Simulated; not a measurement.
## HgI3 under changes of volume

One of the cells (43.143 Å³/atom); the others are scaled copies at fixed shape and fractional positions:

```
CELL_PARAMETERS angstrom
-2.25753 2.25753 8.46528
2.25753 -2.25753 8.46528
2.25753 2.25753 -8.46528
ATOMIC_POSITIONS crystal
Hg 0.00000 0.00000 0.00000
I 0.50000 0.50000 0.00000
I 0.25000 0.75000 0.50000
I 0.75000 0.25000 0.50000
```

The cell comes from a database or a generator and needn't be the stable form of this composition.

| Quantity | Value |
| --- | --- |
| Program | unnamed code |
| Functional | PBE |
| Potentials or basis | built-in PAW |
| Cutoff | 420 eV (not typed: the program's choice for these potentials) |
| k mesh | 8 × 8 × 8 |
| Occupations | fermi-dirac, width 0.05 eV |
| Spin | no spin polarisation |

```tsv
volume (Å³/atom)	energy over the lowest point (meV/atom)	pressure (GPa)
40.554	10.75	1.5
41.417	?	?
42.280	0.99	0.4
43.143	0.00	0.0
44.005	1.19	-0.4
44.868	4.30	-0.7
45.731	9.08	-1.0
```

**Question.** What does the run at 41.417 Å³/atom give?

**Answer.** Energy over the lowest point 4.46 meV/atom; pressure 0.9 GPa.

Worked out: A Birch-Murnaghan fit of order 3 (a polynomial in V^(-2/3)) to the other rows has its minimum at 43.08 Å³/atom with B0 = V·E''(V) = 20 GPa and B' = 5.5 at fixed shape and positions, which overstates the stiffness. It gives 4.46 meV/atom at 41.417 Å³/atom, against the run's 4.46, and -dE/dV = 0.9 GPa, against 0.9.

Energies are extrapolated to zero smearing.

Caveats: an odd number of electrons without spin polarisation forces a metal; a magnetic or distorted state may lie lower.

Run times: 7 timed runs behind this (PBE single point; inputs of 4 atoms) took 7 to 12 s of wall time each (median 10 s), on 2 threads of Intel Xeon at 2.6 GHz (Ice Lake). Launch command: `dft run input.yaml --threads 2 --pin off --max-ram 5120MiB --backend cpu --events-out ev --progress --plain --runs-dir out`. The hosts were shared, so the times are rough. The program was a development build.
